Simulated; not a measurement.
# interstitial Si in SiO2: molecular dynamics

The plan is to see whether the interstitial stays in its void or moves on. The start is relaxed first. Runs: 270 steps of 1 fs under a Nosé-Hoover thermostat at 600 K; 300 steps of 1.5 fs under a Langevin thermostat at 840 K. The host cell (P3_121) has 36 atoms; the extra atom is the last.

Method: DFT PBE, plane waves, PAW, scalar-relativistic, no spin polarisation.

## (1) The system as given

The cell holds 37 atoms (O24Si13): a = 6.971 Å, b = 6.971 Å, c = 9.250 Å, α = 70.63°, β = 70.63°, γ = 70.14°.

The coordinates stand in the first input below.

## (2) Relaxing the start

Input file input.yaml:

```yaml
crystal:
  lattice:
    - [-2.3125, 4.005367, 5.216]
    - [4.625, 0.0, 5.216]
    - [4.625, 8.010735, 0.0]
  atoms:
    - { symbol: Si, position: [0.9422667, 0.3910667, 0.0288667] }
    - { symbol: Si, position: [0.5577333, 0.1089333, 0.9455333] }
    - { symbol: Si, position: [0.0, 0.0, 0.2756] }
    - { symbol: O, position: [0.074, 0.1666, 0.1156] }
    - { symbol: O, position: [0.9858667, 0.5880667, 0.0533667] }
    - { symbol: O, position: [0.3010333, 0.6062333, 0.1505833] }
    - { symbol: O, position: [0.426, 0.3334, 0.9859] }
    - { symbol: O, position: [0.5141333, 0.9119333, 0.0903333] }
    - { symbol: O, position: [0.1989667, 0.8937667, 0.3542167] }
    - { symbol: Si, position: [0.9422667, 0.3910667, 0.5288667] }
    - { symbol: Si, position: [0.5577333, 0.1089333, 0.4455333] }
    - { symbol: Si, position: [0.0, 0.0, 0.7756] }
    - { symbol: O, position: [0.074, 0.1666, 0.6156] }
    - { symbol: O, position: [0.9858667, 0.5880667, 0.5533667] }
    - { symbol: O, position: [0.3010333, 0.6062333, 0.6505833] }
    - { symbol: O, position: [0.426, 0.3334, 0.4859] }
    - { symbol: O, position: [0.5141333, 0.9119333, 0.5903333] }
    - { symbol: O, position: [0.1989667, 0.8937667, 0.8542167] }
    - { symbol: Si, position: [0.4422667, 0.8910667, 0.2788667] }
    - { symbol: Si, position: [0.0577333, 0.6089333, 0.1955333] }
    - { symbol: Si, position: [0.5, 0.5, 0.5256] }
    - { symbol: O, position: [0.574, 0.6666, 0.3656] }
    - { symbol: O, position: [0.4858667, 0.0880667, 0.3033667] }
    - { symbol: O, position: [0.8010333, 0.1062333, 0.4005833] }
    - { symbol: O, position: [0.926, 0.8334, 0.2359] }
    - { symbol: O, position: [0.0141333, 0.4119333, 0.3403333] }
    - { symbol: O, position: [0.6989667, 0.3937667, 0.6042167] }
    - { symbol: Si, position: [0.4422667, 0.8910667, 0.7788667] }
    - { symbol: Si, position: [0.0577333, 0.6089333, 0.6955333] }
    - { symbol: Si, position: [0.5, 0.5, 0.0256] }
    - { symbol: O, position: [0.574, 0.6666, 0.8656] }
    - { symbol: O, position: [0.4858667, 0.0880667, 0.8033667] }
    - { symbol: O, position: [0.8010333, 0.1062333, 0.9005833] }
    - { symbol: O, position: [0.926, 0.8334, 0.7359] }
    - { symbol: O, position: [0.0141333, 0.4119333, 0.8403333] }
    - { symbol: O, position: [0.6989667, 0.3937667, 0.1042167] }
    - { symbol: Si, position: [0.2436378, 0.5823756, 0.8778515] }
basis:
  ecutwfc: 420.0
kpoints:
  mp_grid: { grid: [2, 2, 1] }
hamiltonian:
  xc: pbe
  pseudopotentials: { kind: paw, paw: { folder: soft_1 } }
scf:
  occupations: { method: fermi_dirac, width: 0.05 }
  lower_state_search: "off"
relax:
  f_tol: 0.08
  max_steps: 25
  adjacent_minimum: "off"
```

Command:

```
$ dft run input.yaml --threads 2 --pin off --max-ram 5120MiB --backend cpu --events-out ev --progress --plain --runs-dir out
```

Standard output (excerpt; [...] marks lines left out):

```text
Warning: RAYON_NUM_THREADS=2 ignored (pool sized by the plan → 2); use --threads N
[...]
Pseudopotentials: kind: paw
Pseudopotential: Si, paw, valence charge 4, recommended cutoff 420 eV (normal), <dir>
Pseudopotential: O, paw, valence charge 6, recommended cutoff 420 eV (normal), <dir>
Functional definition: PBE
[...]
Crystal: 37 atoms, lattice volume = 386.502 Å³
Basis set: ecut = 420 eV, 7557 PW (Γ), exchange–correlation on 96×96×128 points (8 copies of the dense FFT grid, shifted against one another)
Bands: 135, of which v1, the nominal top of the filled ones, is band 98 counted from 1 (97 counted from 0)
Symmetry: 1 space group operations
Space group: P1 (ITA 1), of the structure as read, at distance tolerance 7.3e-5 Å
k-points: 4
[...]
SCF iter   1: F=—  HF=-21929.562533 eV  |F-HF|=—  |Δ(HF+E_count)|=         —  Δρ=1.42e-1  dr2=7.06e1  ethr=3.10e-3  ⟨swp⟩=6.0  Hψ=2439  notcnv=0  defer=84
[...]
relax step   1: F+E_penalty+E_count = -21909.30002351 eV  Δ(F+E_penalty+E_count) = +0.000e0 eV  max|allowed force component| = 4.949e0 eV/Å  Δτ_max = 0.0000 Å  (8 SCF iters, dr2 threshold 1.00e-4 eV, accepted)
[...]
relax step   5: F+E_penalty+E_count = -21914.12475249 eV  Δ(F+E_penalty+E_count) = -1.098e-1 eV  max|allowed force component| = 5.407e-1 eV/Å  Δτ_max = 0.0553 Å  (5 SCF iters, dr2 threshold 5.60e-5 eV, accepted)
[...]
relax step   6: F+E_penalty+E_count = -21914.29745902 eV  Δ(F+E_penalty+E_count) = -1.727e-1 eV  max|allowed force component| = 7.249e-1 eV/Å  Δτ_max = 0.2000 Å  (6 SCF iters, dr2 threshold 4.76e-5 eV, accepted)
```

## (3) The log goes on: start relaxed

The log, continued:

```text
preconditioner: auto → Resta (q_TF=auto, 2.436 Å⁻¹)  ε∞=3.5  [insulator: Δε(μ)=2.962 eV  Ē_g=16.849 eV  σ=0.050 eV  W_gap=1.00  n_scr=98 (ndim 8)  ℏωp=26.4 eV  f_vac=0.023  D(μ)=0.00/eV (n_scr^D=0)  ε∞_Penn≈3.5]
relax step   7: F+E_penalty+E_count = -21914.40720728 eV  Δ(F+E_penalty+E_count) = -1.097e-1 eV  max|allowed force component| = 3.554e-1 eV/Å  Δτ_max = 0.0594 Å  (5 SCF iters, dr2 threshold 1.00e-4 eV, accepted)
preconditioner: auto → Resta (q_TF=auto, 2.436 Å⁻¹)  ε∞=3.5  [insulator: Δε(μ)=2.876 eV  Ē_g=16.849 eV  σ=0.050 eV  W_gap=1.00  n_scr=98 (ndim 8)  ℏωp=26.4 eV  f_vac=0.024  D(μ)=0.00/eV (n_scr^D=0)  ε∞_Penn≈3.5]
relax step   8: F+E_penalty+E_count = -21914.35442834 eV  Δ(F+E_penalty+E_count) = +5.278e-2 eV  max|allowed force component| = 5.151e-1 eV/Å  Δτ_max = 0.1947 Å  (6 SCF iters, dr2 threshold 3.03e-5 eV, rejected (line search))
preconditioner: auto → Resta (q_TF=auto, 2.436 Å⁻¹)  ε∞=3.5  [insulator: Δε(μ)=2.940 eV  Ē_g=16.864 eV  σ=0.050 eV  W_gap=1.00  n_scr=98 (ndim 8)  ℏωp=26.4 eV  f_vac=0.024  D(μ)=0.00/eV (n_scr^D=0)  ε∞_Penn≈3.5]
relax step   9: F+E_penalty+E_count = -21914.45280655 eV  Δ(F+E_penalty+E_count) = -4.560e-2 eV  max|allowed force component| = 1.797e-1 eV/Å  Δτ_max = 0.0870 Å  (9 SCF iters, accepted)
preconditioner: auto → Resta (q_TF=auto, 2.436 Å⁻¹)  ε∞=3.5  [insulator: Δε(μ)=2.982 eV  Ē_g=16.848 eV  σ=0.050 eV  W_gap=1.00  n_scr=98 (ndim 8)  ℏωp=26.4 eV  f_vac=0.024  D(μ)=0.00/eV (n_scr^D=0)  ε∞_Penn≈3.5]
relax step  10: F+E_penalty+E_count = -21914.45588983 eV  Δ(F+E_penalty+E_count) = -3.083e-3 eV  max|allowed force component| = 2.004e-1 eV/Å  Δτ_max = 0.0825 Å  (6 SCF iters, dr2 threshold 7.76e-6 eV, accepted)
preconditioner: auto → Resta (q_TF=auto, 2.436 Å⁻¹)  ε∞=3.5  [insulator: Δε(μ)=2.893 eV  Ē_g=16.866 eV  σ=0.050 eV  W_gap=1.00  n_scr=98 (ndim 8)  ℏωp=26.4 eV  f_vac=0.024  D(μ)=0.00/eV (n_scr^D=0)  ε∞_Penn≈3.5]
relax step  11: F+E_penalty+E_count = -21914.44892179 eV  Δ(F+E_penalty+E_count) = +6.968e-3 eV  max|allowed force component| = 2.777e-1 eV/Å  Δτ_max = 0.0516 Å  (6 SCF iters, dr2 threshold 1.03e-5 eV, rejected (line search))
preconditioner: auto → Resta (q_TF=auto, 2.436 Å⁻¹)  ε∞=3.5  [insulator: Δε(μ)=2.927 eV  Ē_g=16.854 eV  σ=0.050 eV  W_gap=1.00  n_scr=98 (ndim 8)  ℏωp=26.4 eV  f_vac=0.024  D(μ)=0.00/eV (n_scr^D=0)  ε∞_Penn≈3.5]
relax step  12: F+E_penalty+E_count = -21914.46642762 eV  Δ(F+E_penalty+E_count) = -1.054e-2 eV  max|allowed force component| = 6.796e-2 eV/Å  Δτ_max = 0.0258 Å  (7 SCF iters, accepted)
Free energy (F): -21914.466428 eV
Harris-Foulkes:  -21914.466428 eV  (|F-HF|=5.98e-8)
Internal energy: -21914.466428 eV  (E = F + TS)
E sigma→0 (E₀):  -21914.466428 eV
Fermi energy:    9.373830 eV
--- Per-component energies (eV) ---
  E_band       = -370.797735
  E_kinetic    = 4748.416112
  E_local      = -9933.536346  (includes V_loc(G=0)·N_el)
  E_nonlocal   = 1551.033869
  E_hartree    = 3609.584325
  E_xc         = -2486.642993
  E_vxc        = -2859.615456  (∫ρ·V_xc dr)
  E_paw        = -10583.827488  (= ΣΔE_a)
  E_vpaw       = -1096.279938  (= ΣTr[D̂ρ^β])
  E_aug_tail   = 0.019810  (compensation charges beyond the density's cutoff)
  E_ewald      = -8819.513718
  E_smearing   = -0.000000  (= −TS)
  E_closure    = -0.000000  (closes the sum)
  Σ components = -21914.466428   (vs F -21914.466428, Δ=0.00e0)
--- Forces (eV/Å), atoms counted from 1 ---
  atom   1  Si     0.00343086     0.01522914    -0.01764308
  atom   2  Si    -0.00015667     0.02179096    -0.00441139
  atom   3  Si     0.00536232     0.00276370    -0.01302289
  atom   4  O     -0.01806050    -0.00131176     0.00644830
  atom   5  O     -0.02262399     0.01012053     0.01800932
  atom   6  O     -0.01210093    -0.01637985     0.00118737
  atom   7  O      0.01324511    -0.00919503     0.01106279
  atom   8  O      0.00125395    -0.00126866     0.00233512
  atom   9  O     -0.00315526     0.01421681     0.01252253
  atom  10  Si    -0.00473679     0.00457860     0.00547813
  atom  11  Si     0.01245743    -0.00509611     0.00969354
  atom  12  Si     0.00963764     0.00658807     0.05427470
  atom  13  O     -0.01951534     0.00612328     0.01696565
  atom  14  O     -0.00226557    -0.02372460     0.00258060
  atom  15  O      0.00034756     0.01946447    -0.00257900
  atom  16  O      0.00971404     0.00172687    -0.00356207
  atom  17  O      0.00428951    -0.01122918    -0.00205270
  atom  18  O     -0.02153171     0.00567093     0.00296058
  atom  19  Si     0.01547485    -0.01814085    -0.01496683
[...]
  atom  20  Si     0.01642637     0.01824819    -0.03309040
  atom  21  Si    -0.00512103    -0.02610034    -0.01556578
  atom  22  O     -0.00915002    -0.00353214     0.01626411
  atom  23  O      0.00304955     0.00650931    -0.00108754
  atom  24  O      0.00536648     0.00362997    -0.00552815
  atom  25  O      0.00370953    -0.00772591     0.00134741
  atom  26  O      0.00318503     0.00093993     0.00299306
  atom  27  O      0.00509067     0.00236571    -0.01951244
  atom  28  Si     0.00459301    -0.00025304     0.01728670
  atom  29  Si    -0.03926489    -0.04450931    -0.01706821
  atom  30  Si    -0.03130123     0.06796259     0.00237612
  atom  31  O      0.00619461     0.00335547    -0.02113091
  atom  32  O      0.00762306    -0.00237997    -0.01568152
  atom  33  O      0.02269554    -0.00917542     0.00004580
  atom  34  O     -0.00346808    -0.00439992    -0.02045444
  atom  35  O      0.01230197     0.01608436     0.01371579
  atom  36  O     -0.00559635    -0.01204129     0.00854813
  atom  37  Si     0.03263756    -0.03084514     0.00121992
  max |Σ_I F_I| component: 6.04e-5 eV/Å
--- Relaxed structure (12 steps of the walk, 10 accepted, 0 SCFs on fresh bases) ---
  F+E_penalty+E_count = -21914.46642762 eV   max|allowed force component| = 6.796e-2 eV/Å
  atoms:
    - { symbol: Si, position: [0.9151546911127629, 0.3844332461682868, 0.02423150938028734] }
    - { symbol: Si, position: [0.566075262451814, 0.09130766501491433, 0.9573936477446844] }
    - { symbol: Si, position: [0.004880962423049346, -0.0005303196190567191, 0.26857744112833243] }
    - { symbol: O, position: [0.0641589296738159, 0.16581416892247108, 0.10047981286334456] }
    - { symbol: O, position: [0.9928056717993062, 0.5739222702633274, 0.060065365956290806] }
    - { symbol: O, position: [0.29527350294086996, 0.5951332044083086, 0.17659892617330814] }
    - { symbol: O, position: [0.43785816222155033, 0.28136474050079197, 1.035902719675945] }
    - { symbol: O, position: [0.5363153741084549, 0.8782068788501208, 0.0891972218806581] }
    - { symbol: O, position: [0.20702537228014417, 0.8956538398547289, 0.33921709460840077] }
    - { symbol: Si, position: [0.9353655297477499, 0.4065655107561807, 0.5381199734201368] }
    - { symbol: Si, position: [0.5702206772571344, 0.09856080053586422, 0.4421107259459649] }
    - { symbol: Si, position: [-0.005872567282426598, 0.01663522877530615, 0.7604719744516544] }
    - { symbol: O, position: [0.08501618489598456, 0.18881392049019105, 0.6155912493631236] }
    - { symbol: O, position: [0.9788309571832086, 0.6070009418832052, 0.555443211934482] }
    - { symbol: O, position: [0.3034452574084679, 0.6376754507518543, 0.601841362953407] }
    - { symbol: O, position: [0.4330148026613821, 0.317402800566925, 0.4864592295734339] }
    - { symbol: O, position: [0.535563201311984, 0.9026854975769978, 0.5947981546042247] }
    - { symbol: O, position: [0.20377593126913635, 0.8960501194955452, 0.8406451539814062] }
    - { symbol: Si, position: [0.45745578497761846, 0.8687691680379346, 0.27535602403738635] }
    - { symbol: Si, position: [0.05117226490216792, 0.601219265044455, 0.21390276740128705] }
    - { symbol: Si, position: [0.5100394555444995, 0.4912682705971867, 0.5159106979041395] }
    - { symbol: O, position: [0.6001501780732683, 0.6436454605858446, 0.35011793759028037] }
    - { symbol: O, position: [0.49742313549668177, 0.062057812633186216, 0.3098457489498726] }
    - { symbol: O, position: [0.8122570901309418, 0.10770828607506883, 0.3941117707036955] }
    - { symbol: O, position: [0.9192521445598474, 0.8337733048137201, 0.23232389060410885] }
    - { symbol: O, position: [-0.001050084079965069, 0.4043709126210061, 0.353394321640385] }
    - { symbol: O, position: [0.6906637569381627, 0.3962361448594792, 0.6146007988518318] }
    - { symbol: Si, position: [0.46563597343321883, 0.8995050998225416, 0.7775586421631232] }
    - { symbol: Si, position: [0.05599840533864553, 0.6252930065984104, 0.7033471200716348] }
    - { symbol: Si, position: [0.47303472363811905, 0.5122235518715412, 0.023460212938440306] }
    - { symbol: O, position: [0.5935192701651724, 0.6878719187814001, 0.8768093092831798] }
    - { symbol: O, position: [0.4713184476377737, 0.10870156071584086, 0.8126867853277786] }
    - { symbol: O, position: [0.8121751967695554, 0.09084460406567318, 0.9056978031198677] }
    - { symbol: O, position: [0.9138431496474639, 0.8755212072364993, 0.6975631674248828] }
    - { symbol: O, position: [-0.030333394672573566, 0.4162074154544963, 0.8352301943990543] }
    - { symbol: O, position: [0.6743583019614587, 0.40772020677133, 0.11212254155236506] }
    - { symbol: Si, position: [0.21781609607355762, 0.6127424382184214, 0.8866669903976059] }
```

It took 57 s on 2 threads of Arm Neoverse V2, shared host; peak memory 0.84 GiB.

Step by step:

```
step  energy from step 1 (eV/cell)  largest force component (eV/Å)
   1                        0.0000                          4.9490
   2                       -2.4959                          2.8761
   3                       -4.4547                          1.4545
   4                       -4.7149                          0.5867
   5                       -4.8247                          0.5407
   6                       -4.9974                          0.7249
   7                       -5.1072                          0.3554
  8x                       -5.0544                          0.5151
   9                       -5.1528                          0.1797
  10                       -5.1559                          0.2004
 11x                       -5.1489                          0.2777
  12                       -5.1664                          0.0680
```

Step 1 is the start. 2 steps were tried and not accepted (marked x).

Largest move: O7, 0.50 Å.

## (4) Run 1

270 steps of 1 fs under a Nosé-Hoover thermostat at 600 K, from the relaxed start.

Input file input.yaml:

```yaml
crystal:
  lattice:
    - [-2.3125, 4.005367, 5.216]
    - [4.625, 0.0, 5.216]
    - [4.625, 8.010735, 0.0]
  atoms:
    - { symbol: Si, position: [0.91515469, 0.38443325, 0.02423151] }
    - { symbol: Si, position: [0.56607526, 0.09130767, 0.95739365] }
    - { symbol: Si, position: [0.00488096, -0.00053032, 0.26857744] }
    - { symbol: O, position: [0.06415893, 0.16581417, 0.10047981] }
    - { symbol: O, position: [0.99280567, 0.57392227, 0.06006537] }
    - { symbol: O, position: [0.2952735, 0.5951332, 0.17659893] }
    - { symbol: O, position: [0.43785816, 0.28136474, 1.03590272] }
    - { symbol: O, position: [0.53631537, 0.87820688, 0.08919722] }
    - { symbol: O, position: [0.20702537, 0.89565384, 0.33921709] }
    - { symbol: Si, position: [0.93536553, 0.40656551, 0.53811997] }
    - { symbol: Si, position: [0.57022068, 0.0985608, 0.44211073] }
    - { symbol: Si, position: [-0.00587257, 0.01663523, 0.76047197] }
    - { symbol: O, position: [0.08501618, 0.18881392, 0.61559125] }
    - { symbol: O, position: [0.97883096, 0.60700094, 0.55544321] }
    - { symbol: O, position: [0.30344526, 0.63767545, 0.60184136] }
    - { symbol: O, position: [0.4330148, 0.3174028, 0.48645923] }
    - { symbol: O, position: [0.5355632, 0.9026855, 0.59479815] }
    - { symbol: O, position: [0.20377593, 0.89605012, 0.84064515] }
    - { symbol: Si, position: [0.45745578, 0.86876917, 0.27535602] }
    - { symbol: Si, position: [0.05117226, 0.60121927, 0.21390277] }
    - { symbol: Si, position: [0.51003946, 0.49126827, 0.5159107] }
    - { symbol: O, position: [0.60015018, 0.64364546, 0.35011794] }
    - { symbol: O, position: [0.49742314, 0.06205781, 0.30984575] }
    - { symbol: O, position: [0.81225709, 0.10770829, 0.39411177] }
    - { symbol: O, position: [0.91925214, 0.8337733, 0.23232389] }
    - { symbol: O, position: [-0.00105008, 0.40437091, 0.35339432] }
    - { symbol: O, position: [0.69066376, 0.39623614, 0.6146008] }
    - { symbol: Si, position: [0.46563597, 0.8995051, 0.77755864] }
    - { symbol: Si, position: [0.05599841, 0.62529301, 0.70334712] }
    - { symbol: Si, position: [0.47303472, 0.51222355, 0.02346021] }
    - { symbol: O, position: [0.59351927, 0.68787192, 0.87680931] }
    - { symbol: O, position: [0.47131845, 0.10870156, 0.81268679] }
    - { symbol: O, position: [0.8121752, 0.0908446, 0.9056978] }
    - { symbol: O, position: [0.91384315, 0.87552121, 0.69756317] }
    - { symbol: O, position: [-0.03033339, 0.41620742, 0.83523019] }
    - { symbol: O, position: [0.6743583, 0.40772021, 0.11212254] }
    - { symbol: Si, position: [0.2178161, 0.61274244, 0.88666699] }
basis:
  ecutwfc: 420.0
kpoints:
  mp_grid: { grid: [2, 2, 1] }
hamiltonian:
  xc: pbe
  pseudopotentials: { kind: paw, paw: { folder: soft_1 } }
scf:
  occupations: { method: fermi_dirac, width: 0.05 }
  lower_state_search: "off"
md:
  timestep: 1
  n_steps: 270
  ensemble: nvt_nose_hoover
  temperature: 600.0
  initial_velocities: maxwell_boltzmann
  seed: 520046
  nose_hoover: { tau: 200.0, chain_length: 5 }
```

Command:

```
$ dft run input.yaml --threads 2 --pin off --max-ram 5120MiB --backend cpu --events-out ev --progress --plain --runs-dir out
```

Standard output (excerpt; [...] marks lines left out):

```text
Warning: md: disabling space-group detection — thermal motion breaks the input geometry's symmetry, so no spatial operation reduces the k-mesh or symmetrises the density; time reversal is kept, so that k and −k are solved as one point where they differ and the mesh holds both, and exact [...]
Warning: RAYON_NUM_THREADS=2 ignored (pool sized by the plan → 2); use --threads N
[...]
Pseudopotentials: kind: paw
Pseudopotential: Si, paw, valence charge 4, recommended cutoff 420 eV (normal), <dir>
Pseudopotential: O, paw, valence charge 6, recommended cutoff 420 eV (normal), <dir>
Functional definition: PBE
[...]
md step     4: t =     4.00 fs  T =   442.9 K  F+E_penalty+E_count = -21913.72938087 eV  E_kin = 2.060949 eV  conserved = -21911.66847773 eV  (8 SCF iters)
[...]
md step     6: t =     6.00 fs  T =   320.7 K  F+E_penalty+E_count = -21913.15627501 eV  E_kin = 1.492485 eV  conserved = -21911.66395827 eV  (3 SCF iters)
[...]
md step     8: t =     8.00 fs  T =   246.6 K  F+E_penalty+E_count = -21912.80957192 eV  E_kin = 1.147678 eV  conserved = -21911.66227031 eV  (3 SCF iters)
md step     9: t =     9.00 fs  T =   236.5 K  F+E_penalty+E_count = -21912.76282096 eV  E_kin = 1.100437 eV  conserved = -21911.66289997 eV  (3 SCF iters)
```

## (5) More of the same log: dynamics from the start

Output, continued (excerpt; [...] marks lines left out):

```text
md step    10: t =    10.00 fs  T =   242.6 K  F+E_penalty+E_count = -21912.79253296 eV  E_kin = 1.128912 eV  conserved = -21911.66430930 eV  (7 SCF iters)
[...]
md step    24: t =    24.00 fs  T =   202.3 K  F+E_penalty+E_count = -21912.60009968 eV  E_kin = 0.941360 eV  conserved = -21911.66540955 eV  (3 SCF iters)
[...]
  atom   4  O      0.68721476    -1.60059234     2.21506347
  atom   5  O      1.02236535     1.37109557    -0.60279105
  atom   6  O      1.49458390    -0.59740933    -1.23316732
  atom   7  O      0.68417177     0.22046119     0.31765601
  atom   8  O     -0.94246696    -1.88555544     2.13764581
[...]
--- MD trajectory: 270 steps, t = 0.0 → 270.0 fs ---
  final state: T = 330.9 K   F+E_penalty+E_count = -21912.39964375 eV   E_kin = 1.539971 eV
  conserved energy: peak-to-peak 1.214e-2 eV (3.281e-4 eV/atom) over 270.0 fs
```

Run time: 15 min. Hardware: 2 threads of Arm Neoverse V2, shared host; peak memory 0.95 GiB.

(Part 1 of 3 ends here.)
